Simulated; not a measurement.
# TeRh: biaxial against axial strain

This session takes TeRh and sets out to strain the cell in the xy plane and along z independently.

Program: an electronic-structure code. Level of theory: DFT PBEsol, scalar-relativistic, plane waves, PAW. These are calculated values, not measurements.

### 1 Starting point

It takes space group P6_3/mmc (No. 194, hexagonal). Conventional cell: a = 3.990 Å, b = 3.990 Å, c = 5.660 Å, α = 90.00°, β = 90.00°, γ = 120.00°. Te (site symmetry -6m2) has 6 Rh at 2.70 Å in its first shell of neighbours. Rh (site symmetry -3m) has 6 Te at 2.70 Å and 2 Rh at 2.83 Å in its first shell of neighbours.

Structure file:

```xyz
4
Lattice="3.9900 0.0000 0.0000 -1.9950 3.4554 0.0000 0.0000 0.0000 5.6600" Properties=species:S:1:pos:R:3 pbc="T T T"
Te    0.0000    2.3036    1.4150
Te    1.9950    1.1518    4.2450
Rh    0.0000    0.0000    0.0000
Rh    0.0000    0.0000    2.8300
```

The cell is taken as given, not relaxed at this level.

### 2 The reference cell

Reference values: F = -26481.8175 eV; pressure -0.21 GPa; largest force 0.000 eV/Å; gap on the mesh none (metal). It was computed beforehand with the settings of the runs below.

### 3 Setting up biaxial against axial strain

The cell is strained by p along both x and y and by q along z, with fractional coordinates fixed.

### 4 p = -0.050, q = -0.050

Contents of input.yaml:

```yaml
crystal:
  lattice:
    - [3.7904994401, 0.0, 0.0]
    - [-1.89524972, 3.2826688081, 0.0]
    - [0.0, 0.0, 5.377]
  atoms:
    - { symbol: Te, position: [0.3333333333, 0.6666666667, 0.25] }
    - { symbol: Te, position: [0.6666666667, 0.3333333333, 0.75] }
    - { symbol: Rh, position: [0.0, 0.0, 0.0] }
    - { symbol: Rh, position: [0.0, 0.0, 0.5] }
basis:
  ecutwfc: 420
kpoints:
  mp_grid: { grid: [12, 12, 8] }
hamiltonian:
  xc: pbesol
scf:
  occupations: { method: gaussian, width: 0.15 }
output:
  forces: true
  stress: true
  eigenvalues: true
```

Command:

```
$ dft run input.yaml --threads 1 --pin off --max-ram 2560MiB --backend cpu --events-out ev --progress --plain --runs-dir out
```

The program printed, cut to the lines that bear on the results:

```text
Warning: RAYON_NUM_THREADS=1 ignored (pool sized by the plan → 1); use --threads N
[...]
Pseudopotentials: kind: paw
Pseudopotential: Te, paw, valence charge 16, recommended cutoff 420 eV (normal), Te.paw
Pseudopotential: Rh, paw, valence charge 17, recommended cutoff 420 eV (normal), Rh.paw
Functional definition: PBEsol
[...]
Crystal: 4 atoms, lattice volume = 66.906 Å³
Basis set: ecut = 420 eV, 1277 PW (Γ), exchange–correlation on 54×54×72 points (8 copies of the dense FFT grid, shifted against one another)
Bands: 40, of which v1, the nominal top of the filled ones, is band 33 counted from 1 (32 counted from 0)
Symmetry: 24 space group operations
Space group: P63/mmc (ITA 194), of the structure as read, at distance tolerance 4.1e-5 Å
[...]
SCF converged after 7 iterations
Free energy (F): -26480.861854 eV
[...]
E sigma→0 (E₀):  -26480.851264 eV
Entropy (-TS):   -0.021180 eV (-5.295 meV/atom)
Fermi energy:    20.438397 eV
[...]
--- Forces (eV/Å), atoms counted from 1 ---
  atom   1  Te    -0.00000000     0.00000000     0.00000000
  atom   2  Te     0.00000000     0.00000000     0.00000000
  atom   3  Rh     0.00000000    -0.00000000    -0.00000000
  atom   4  Rh    -0.00000000     0.00000000     0.00000000
[...]
--- Stress (GPa, compression-positive) ---
       32.692402       0.000000      -0.000000
        0.000000      32.692402       0.000000
       -0.000000       0.000000      31.802426
  P = ⅓ Tr σ = 32.3957 GPa (323.957 kbar)
--- Band table (eV; the first three rows and the last of 95) ---
[...]
```

Run time: 14 s. Hardware: 1 thread of Arm Neoverse V1, shared host; peak memory 0.45 GiB.

### 5 Point p = -0.050, q = 0.000

input.yaml: that of step 4 with these lines changed.

```diff
@@ -4,3 +4,3 @@
     - [-1.89524972, 3.2826688081, 0.0]
-    - [0.0, 0.0, 5.377]
+    - [0.0, 0.0, 5.66]
   atoms:
```

Command:

```
$ dft run input.yaml --threads 1 --pin off --max-ram 2560MiB --backend cpu --events-out ev --progress --plain --runs-dir out
```

The program printed, cut to the lines that bear on the results:

```text
[...]
SCF converged after 6 iterations
Free energy (F): -26481.349644 eV
[...]
E sigma→0 (E₀):  -26481.336671 eV
Entropy (-TS):   -0.025946 eV (-6.486 meV/atom)
Fermi energy:    19.101618 eV
[...]
--- Forces (eV/Å), atoms counted from 1 ---
  atom   1  Te     0.00000000     0.00000000     0.00000000
  atom   2  Te     0.00000000    -0.00000000     0.00000000
  atom   3  Rh     0.00000000     0.00000000    -0.00000000
  atom   4  Rh    -0.00000000    -0.00000000     0.00000000
[...]
--- Stress (GPa, compression-positive) ---
       21.237019       0.000000       0.000000
       -0.000000      21.237019       0.000000
        0.000000       0.000000      13.930478
  P = ⅓ Tr σ = 18.8015 GPa (188.015 kbar)
--- Band table (eV; the first three rows and the last of 95) ---
[...]
```

Run time: 13 s. Hardware: 1 thread of Arm Neoverse V1, shared host; peak memory 0.46 GiB.

### 6 Point p = -0.050, q = 0.050

input.yaml: that of step 5 with these lines changed.

```diff
@@ -4,3 +4,3 @@
     - [-1.89524972, 3.2826688081, 0.0]
-    - [0.0, 0.0, 5.66]
+    - [0.0, 0.0, 5.943]
   atoms:
```

Command:

```
$ dft run input.yaml --threads 1 --pin off --max-ram 2560MiB --backend cpu --events-out ev --progress --plain --runs-dir out
```

The program printed, cut to the lines that bear on the results:

```text
[...]
SCF converged after 6 iterations
Free energy (F): -26481.524364 eV
[...]
E sigma→0 (E₀):  -26481.511227 eV
Entropy (-TS):   -0.026273 eV (-6.568 meV/atom)
Fermi energy:    17.854954 eV
[...]
--- Forces (eV/Å), atoms counted from 1 ---
  atom   1  Te    -0.00000000     0.00000000    -0.00000000
  atom   2  Te     0.00000000    -0.00000000     0.00000000
  atom   3  Rh     0.00000000    -0.00000000     0.00000000
  atom   4  Rh     0.00000000    -0.00000000    -0.00000000
[...]
--- Stress (GPa, compression-positive) ---
       11.525256       0.000000       0.000000
       -0.000000      11.525256       0.000000
        0.000000       0.000000       2.787854
  P = ⅓ Tr σ = 8.6128 GPa (86.128 kbar)
--- Band table (eV; the first three rows and the last of 95) ---
[...]
```

Wall time 14 s (1 thread of Arm Neoverse V1, shared host); peak memory 0.47 GiB.

### 7 p = 0.000, q = -0.050

input.yaml: that of step 6 with these lines changed.

```diff
@@ -2,5 +2,5 @@
   lattice:
-    - [3.7904994401, 0.0, 0.0]
-    - [-1.89524972, 3.2826688081, 0.0]
-    - [0.0, 0.0, 5.943]
+    - [3.9899994106, 0.0, 0.0]
+    - [-1.9949997053, 3.4554408507, 0.0]
+    - [0.0, 0.0, 5.377]
   atoms:
```

Command:

```
$ dft run input.yaml --threads 1 --pin off --max-ram 2560MiB --backend cpu --events-out ev --progress --plain --runs-dir out
```

The program printed, cut to the lines that bear on the results:

```text
Warning: RAYON_NUM_THREADS=1 ignored (pool sized by the plan → 1); use --threads N
[...]
Pseudopotentials: kind: paw
Pseudopotential: Te, paw, valence charge 16, recommended cutoff 420 eV (normal), Te.paw
Pseudopotential: Rh, paw, valence charge 17, recommended cutoff 420 eV (normal), Rh.paw
Functional definition: PBEsol
[...]
Crystal: 4 atoms, lattice volume = 74.134 Å³
[...]
--- Forces (eV/Å), atoms counted from 1 ---
  atom   1  Te     0.00000000     0.00000000     0.00000000
  atom   2  Te     0.00000000    -0.00000000     0.00000000
  atom   3  Rh     0.00000000    -0.00000000     0.00000000
  atom   4  Rh     0.00000000     0.00000000     0.00000000
[...]
--- Stress (GPa, compression-positive) ---
        6.524527       0.000000       0.000000
       -0.000000       6.524527       0.000000
        0.000000       0.000000      12.743290
  P = ⅓ Tr σ = 8.5974 GPa (85.974 kbar)
--- Band table (eV; the first three rows and the last of 95) ---
[...]
```

Run time: 14 s. Hardware: 1 thread of Arm Neoverse V1, shared host; peak memory 0.47 GiB.

### 8 At p = 0.000, q = 0.050

input.yaml: that of step 7 with these lines changed.

```diff
@@ -4,3 +4,3 @@
     - [-1.9949997053, 3.4554408507, 0.0]
-    - [0.0, 0.0, 5.377]
+    - [0.0, 0.0, 5.943]
   atoms:
```

Command:

```
$ dft run input.yaml --threads 1 --pin off --max-ram 2560MiB --backend cpu --events-out ev --progress --plain --runs-dir out
```

The program printed, cut to the lines that bear on the results:

```text
[...]
SCF converged after 6 iterations
Free energy (F): -26481.666834 eV
[...]
E sigma→0 (E₀):  -26481.649515 eV
Entropy (-TS):   -0.034638 eV (-8.660 meV/atom)
Fermi energy:    15.488601 eV
[...]
--- Forces (eV/Å), atoms counted from 1 ---
  atom   1  Te     0.00000000    -0.00000000     0.00000000
  atom   2  Te    -0.00000000     0.00000000     0.00000000
  atom   3  Rh     0.00000000     0.00000000    -0.00000000
  atom   4  Rh     0.00000000     0.00000000     0.00000000
[...]
--- Stress (GPa, compression-positive) ---
       -4.424521      -0.000000       0.000000
       -0.000000      -4.424521       0.000000
        0.000000       0.000000     -10.316172
  P = ⅓ Tr σ = -6.3884 GPa (-63.884 kbar)
--- Band table (eV; the first three rows and the last of 95) ---
[...]
```

It took 15 s on 1 thread of Arm Neoverse V1, shared host; peak memory 0.48 GiB.

### 9 At p = 0.050, q = -0.050

input.yaml: that of step 8 with these lines changed.

```diff
@@ -2,5 +2,5 @@
   lattice:
-    - [3.9899994106, 0.0, 0.0]
-    - [-1.9949997053, 3.4554408507, 0.0]
-    - [0.0, 0.0, 5.943]
+    - [4.1894993812, 0.0, 0.0]
+    - [-2.0947496906, 3.6282128932, 0.0]
+    - [0.0, 0.0, 5.377]
   atoms:
```

Command:

```
$ dft run input.yaml --threads 1 --pin off --max-ram 2560MiB --backend cpu --events-out ev --progress --plain --runs-dir out
```

The program printed, cut to the lines that bear on the results:

```text
[...]
SCF converged after 6 iterations
Free energy (F): -26481.599653 eV
[...]
E sigma→0 (E₀):  -26481.584329 eV
Entropy (-TS):   -0.030647 eV (-7.662 meV/atom)
Fermi energy:    15.495637 eV
[...]
--- Forces (eV/Å), atoms counted from 1 ---
  atom   1  Te    -0.00000000     0.00000000     0.00000000
  atom   2  Te     0.00000000    -0.00000000     0.00000000
  atom   3  Rh     0.00000000    -0.00000000    -0.00000000
  atom   4  Rh     0.00000000    -0.00000000     0.00000000
[...]
--- Stress (GPa, compression-positive) ---
       -8.812400       0.000000       0.000000
        0.000000      -8.812400       0.000000
        0.000000       0.000000       2.173753
  P = ⅓ Tr σ = -5.1503 GPa (-51.503 kbar)
--- Band table (eV; the first three rows and the last of 95) ---
[...]
```

It took 16 s on 1 thread of Arm Neoverse V1, shared host; peak memory 0.48 GiB.

### 10 At p = 0.050, q = 0.000

input.yaml: that of step 9 with these lines changed.

```diff
@@ -4,3 +4,3 @@
     - [-2.0947496906, 3.6282128932, 0.0]
-    - [0.0, 0.0, 5.377]
+    - [0.0, 0.0, 5.66]
   atoms:
@@ -22 +22,5 @@
   eigenvalues: true
+  write_density: true
+  write_potential: true
+  elf: true
+  volumetric_format: npy
```

Command:

```
$ dft run input.yaml --threads 1 --pin off --max-ram 2560MiB --backend cpu --events-out ev --progress --plain --runs-dir out
```

The program printed:

```text
Warning: RAYON_NUM_THREADS=1 ignored (pool sized by the plan → 1); use --threads N
Engine: dft, aarch64-unknown-linux-gnu
Pseudopotentials: kind: paw
Pseudopotential: Te, paw, valence charge 16, recommended cutoff 420 eV (normal), Te.paw
Pseudopotential: Rh, paw, valence charge 17, recommended cutoff 420 eV (normal), Rh.paw
Functional definition: PBEsol
  exchange = pbesol_x
  correlation = pbesol_c
Crystal: 4 atoms, lattice volume = 86.034 Å³
Basis set: ecut = 420 eV, 1657 PW (Γ), exchange–correlation on 60×60×80 points (8 copies of the dense FFT grid, shifted against one another)
Bands: 40, of which v1, the nominal top of the filled ones, is band 33 counted from 1 (32 counted from 0)
Symmetry: 24 space group operations
Space group: P63/mmc (ITA 194), of the structure as read, at distance tolerance 4.4e-5 Å
k-points: 95 of 1152
Non-local potential: Te, projectors of the file, l = 0: 2, l = 1: 2, l = 2: 2, l = 3: 2
Non-local potential: Rh, projectors of the file, l = 0: 3, l = 1: 2, l = 2: 2, l = 3: 1
PAW form: soft (Blöchl's): semilocal exchange-correlation on the pseudo side does not see the compensation charge
PAW frozen core: Te, regenerated for the run's functional, and the local potential with it (the file was generated under x = pbe(κ = 0.804, μ = 0.2195149727645171), c = pbe(β = 0.06672455060314922))
PAW frozen core: Rh, regenerated for the run's functional, and the local potential with it (the file was generated under x = pbe(κ = 0.804, μ = 0.2195149727645171), c = pbe(β = 0.06672455060314922))
PAW one-centre angular grid: Te, 590 points (default); XC on 64 Gauss nodes
PAW one-centre angular grid: Rh, 590 points (default); XC on 64 Gauss nodes
Initial density: superposition of atomic densities (neutral atoms: chi_scale 0, normalization atom), corrected by the library's trained network
Initial wavefunctions: pseudopotential atomic-orbital guess
Functional: x = pbesol(κ = 0.804, μ = 0.12345679012345678), c = pbesol(β = 0.046)
SCF iter   1: F=—  HF=-26481.503977 eV  |F-HF|=—  |Δ(HF+E_count)|=         —  Δρ=6.57e-3  dr2=4.19e-2  ethr=1.77e-3  ⟨swp⟩=6.1  Hψ=14710  notcnv=0
preconditioner: auto → LDOS  [metal: Δε(μ)=0.017 eV  Ē_g=7.670 eV  σ=0.150 eV  W_gap=0.07  n_scr=22 (ndim 8)  ℏωp=21.9 eV  f_vac=0.019  D(μ)=3.22/eV (n_scr^D=22)  β→1.0]
SCF iter   2: F=—  HF=-26481.499631 eV  |F-HF|=—  |Δ(HF+E_count)|=   4.35e-3  Δρ=3.18e-3  dr2=6.48e-3  ethr=6.35e-5  ⟨swp⟩=2.1  Hψ=7283  notcnv=0  defer=1
SCF iter   3: F=—  HF=-26481.497223 eV  |F-HF|=—  |Δ(HF+E_count)|=   2.41e-3  Δρ=6.50e-4  dr2=3.73e-4  ethr=9.83e-6  ⟨swp⟩=2.2  Hψ=6747  notcnv=0  defer=1
SCF iter   4: F=—  HF=-26481.497154 eV  |F-HF|=—  |Δ(HF+E_count)|=   6.87e-5  Δρ=8.90e-5  dr2=5.10e-6  ethr=5.65e-7  ⟨swp⟩=2.5  Hψ=5710  notcnv=0  defer=1
SCF iter   5: F=—  HF=-26481.497161 eV  |F-HF|=—  |Δ(HF+E_count)|=   6.69e-6  Δρ=1.71e-5  dr2=1.55e-7  ethr=7.72e-9  ⟨swp⟩=2.9  Hψ=7220  notcnv=0  defer=1
SCF iter   6: F=-26481.497161 eV  HF=-26481.497161 eV  |F-HF|=1.16e-10  |Δ(HF+E_count)|=   5.74e-9  Δρ=1.69e-6  dr2=1.85e-9  ethr=1.52e-10  ⟨swp⟩=12.7  Hψ=26397  notcnv=0
SCF 1 converged in 6 iterations: F = -26481.497161 eV  dr2 = 1.85e-9
SCF converged after 6 iterations
Free energy (F): -26481.497161 eV
Harris-Foulkes:  -26481.497161 eV  (|F-HF|=1.16e-10)
Internal energy: -26481.461352 eV  (E = F + TS)
E sigma→0 (E₀):  -26481.479256 eV
Entropy (-TS):   -0.035809 eV (-8.952 meV/atom)
Fermi energy:    14.417674 eV
--- Per-component energies (eV) ---
  E_band       = -782.836868
  E_kinetic    = 1510.619364
  E_local      = -6231.573199  (includes V_loc(G=0)·N_el)
  E_nonlocal   = 103.985259
  E_hartree    = 2954.206901
  E_xc         = -686.399766
  E_vxc        = -762.343022  (∫ρ·V_xc dr)
  E_paw        = -16222.263863  (= ΣΔE_a)
  E_vpaw       = -1311.943787  (= ΣTr[D̂ρ^β])
  E_aug_tail   = 0.001283  (compensation charges beyond the density's cutoff)
  E_ewald      = -7911.339359
  E_core_change = 1.302030  (= ΣΔE_core)
  E_smearing   = -0.035809  (= −TS)
  E_closure    = -0.000000  (closes the sum)
  Σ components = -26481.497161   (vs F -26481.497161, Δ=0.00e0)
--- Forces (eV/Å), atoms counted from 1 ---
  atom   1  Te     0.00000000     0.00000000     0.00000000
  atom   2  Te     0.00000000    -0.00000000     0.00000000
  atom   3  Rh     0.00000000     0.00000000     0.00000000
  atom   4  Rh     0.00000000     0.00000000     0.00000000
  max |Σ_I F_I| component: 5.78e-19 eV/Å
--- Stress (GPa, compression-positive) ---
      -11.926136      -0.000000       0.000000
       -0.000000     -11.926136       0.000000
        0.000000       0.000000      -8.952126
  P = ⅓ Tr σ = -10.9348 GPa (-109.348 kbar)
--- Band table (eV; the first three rows and the last of 95) ---
  k-point 0: bands = ["-63.5389", "-63.5189", "-31.6502", "-31.4783", "-31.4783", "-31.4538", "-31.4538", "-31.4105", "-23.1264", "-23.1264", "-23.1214", "-23.1211", "-23.1176", "-23.1176", "-23.1146", "-23.1146", "-23.1143", "-23.1143", "1.0702", "3.3928", "8.1898", "9.4588", "9.4588", "10.7041", "11.6603", "11.6603", "12.2626", "12.2626", "13.3840", "13.3840", "13.5516", "13.5516", "14.9015", "15.5519", "16.8494", "17.0306", "17.0306", "18.0223", "19.7847", "19.7847"]
  k-point 1: bands = ["-63.5382", "-63.5197", "-31.6412", "-31.4774", "-31.4774", "-31.4547", "-31.4547", "-31.4198", "-23.1259", "-23.1259", "-23.1213", "-23.1212", "-23.1177", "-23.1177", "-23.1147", "-23.1147", "-23.1146", "-23.1146", "1.1303", "3.2434", "8.4174", "9.5184", "9.5184", "10.7819", "11.7093", "11.7093", "11.9663", "11.9663", "13.2087", "13.2087", "13.9764", "13.9764", "14.5136", "15.1748", "16.9655", "16.9655", "17.1839", "18.3855", "19.8507", "19.8507"]
  k-point 2: bands = ["-63.5360", "-63.5218", "-31.6155", "-31.4747", "-31.4747", "-31.4574", "-31.4574", "-31.4461", "-23.1247", "-23.1247", "-23.1213", "-23.1212", "-23.1180", "-23.1180", "-23.1153", "-23.1153", "-23.1149", "-23.1149", "1.3078", "2.8732", "9.0141", "9.6958", "9.6958", "10.9717", "11.4173", "11.4173", "11.8524", "11.8524", "12.9719", "12.9719", "13.7308", "14.4601", "14.6369", "14.6369", "16.7644", "16.7644", "17.8173", "19.0825", "20.0383", "20.0383"]
  k-point 94: bands = ["-63.5288", "-63.5288", "-31.5311", "-31.5311", "-31.4684", "-31.4684", "-31.4676", "-31.4676", "-23.1240", "-23.1240", "-23.1210", "-23.1210", "-23.1163", "-23.1163", "-23.1156", "-23.1156", "-23.1149", "-23.1149", "2.7482", "2.7482", "8.9383", "8.9383", "9.6222", "9.6222", "10.7309", "10.7309", "12.3875", "12.3875", "12.5375", "12.5375", "13.2510", "13.2510", "13.5389", "13.5389", "17.1269", "17.1269", "19.9688", "19.9688", "20.2940", "20.2940"]
```

It took 24 s on 1 thread of Arm Neoverse V1, shared host; peak memory 0.49 GiB.

Density in a lattice plane of the grid's cell (edges 4.19 and 5.66 Å, at 0.000 of the third edge), which holds Rh.

Ten even steps from ' ' (0.12 e/Å³) to '@' (15.16 e/Å³):
```
##**--..                      ..--**
----..                          ..--
..                                  
                                    
                                    
                                    
                                    
----..                          ..--
##**==..                      ..==**
@@%%++::                      ::++%%
##**==..                      ..==**
----..                          ..--
                                    
                                    
                                    
                                    
..                                  
----..                          ..--
##**--..                      ..--**
@@%%++::                      ::++%%
```
Columns run along the first of these edges and rows up along the second, over one cell in 18 and 20 even steps from the bottom left corner. Atoms in the plane (fractional): Rh at (0.00, 0.00), Rh at (0.00, 0.50).

ELF in the same plane.

Ten even steps from '0' (0.16) to '9' (0.78):
```
998521110001112589
876311122222111367
432101344444310123
100012455555421000
111113455555431111
100012455555421000
332101344444310123
876311122222111367
998521110001112589
998631000000013689
998521110001112589
876311122222111367
332101344444310123
100012455555421000
111113455555431111
100012455555421000
432101344444310123
876311122222111367
998521110001112589
999631000000013699
```
Columns run along the first of these edges and rows up along the second, over one cell in 18 and 20 even steps from the bottom left corner. Atoms in the plane (fractional): Rh at (0.00, 0.00), Rh at (0.00, 0.50).

Both are smooth fields of the valence electrons: close to the nuclei they are not physical.

Outside the cores ELF peaks at 0.56 on the Te–Rh line, 1.2 Å from Te; 0.56 beside Te, off the lines to its neighbours, 1.2 Å from Te.

### 11 p = 0.050, q = 0.050

input.yaml: that of step 10 with these lines changed.

```diff
@@ -4,3 +4,3 @@
     - [-2.0947496906, 3.6282128932, 0.0]
-    - [0.0, 0.0, 5.66]
+    - [0.0, 0.0, 5.943]
   atoms:
@@ -22,5 +22 @@
   eigenvalues: true
-  write_density: true
-  write_potential: true
-  elf: true
-  volumetric_format: npy
```

Command:

```
$ dft run input.yaml --threads 1 --pin off --max-ram 2560MiB --backend cpu --events-out ev --progress --plain --runs-dir out
```

The program printed, cut to the lines that bear on the results:

```text
[...]
SCF converged after 6 iterations
Free energy (F): -26481.156356 eV
[...]
E sigma→0 (E₀):  -26481.136739 eV
Entropy (-TS):   -0.039234 eV (-9.808 meV/atom)
Fermi energy:    13.432365 eV
[...]
--- Forces (eV/Å), atoms counted from 1 ---
  atom   1  Te     0.00000000     0.00000000    -0.00000000
  atom   2  Te    -0.00000000    -0.00000000     0.00000000
  atom   3  Rh     0.00000000     0.00000000    -0.00000000
  atom   4  Rh     0.00000000     0.00000000     0.00000000
[...]
--- Stress (GPa, compression-positive) ---
      -14.067776       0.000000       0.000000
        0.000000     -14.067776       0.000000
        0.000000      -0.000000     -15.876392
  P = ⅓ Tr σ = -14.6706 GPa (-146.706 kbar)
--- Band table (eV; the first three rows and the last of 95) ---
[...]
```

It took 18 s on 1 thread of Arm Neoverse V1, shared host; peak memory 0.5 GiB.

### 12 At p = -0.050, q = -0.025

input.yaml: that of step 11 with these lines changed.

```diff
@@ -2,5 +2,5 @@
   lattice:
-    - [4.1894993812, 0.0, 0.0]
-    - [-2.0947496906, 3.6282128932, 0.0]
-    - [0.0, 0.0, 5.943]
+    - [3.7904994401, 0.0, 0.0]
+    - [-1.89524972, 3.2826688081, 0.0]
+    - [0.0, 0.0, 5.5185]
   atoms:
```

Command:

```
$ dft run input.yaml --threads 1 --pin off --max-ram 2560MiB --backend cpu --events-out ev --progress --plain --runs-dir out
```

The program printed, cut to the lines that bear on the results:

```text
[...]
SCF converged after 7 iterations
Free energy (F): -26481.154717 eV
[...]
E sigma→0 (E₀):  -26481.143024 eV
Entropy (-TS):   -0.023386 eV (-5.847 meV/atom)
Fermi energy:    19.757059 eV
[...]
--- Forces (eV/Å), atoms counted from 1 ---
  atom   1  Te    -0.00000000    -0.00000000     0.00000000
  atom   2  Te     0.00000000     0.00000000     0.00000000
  atom   3  Rh     0.00000000    -0.00000000     0.00000000
  atom   4  Rh    -0.00000000     0.00000000     0.00000000
[...]
--- Stress (GPa, compression-positive) ---
       26.696690      -0.000000       0.000000
       -0.000000      26.696690       0.000000
        0.000000       0.000000      21.859262
  P = ⅓ Tr σ = 25.0842 GPa (250.842 kbar)
--- Band table (eV; the first three rows and the last of 95) ---
[...]
```

It took 15 s on 1 thread of Arm Neoverse V1, shared host; peak memory 0.46 GiB.

(Continued in part 2 of 3.)
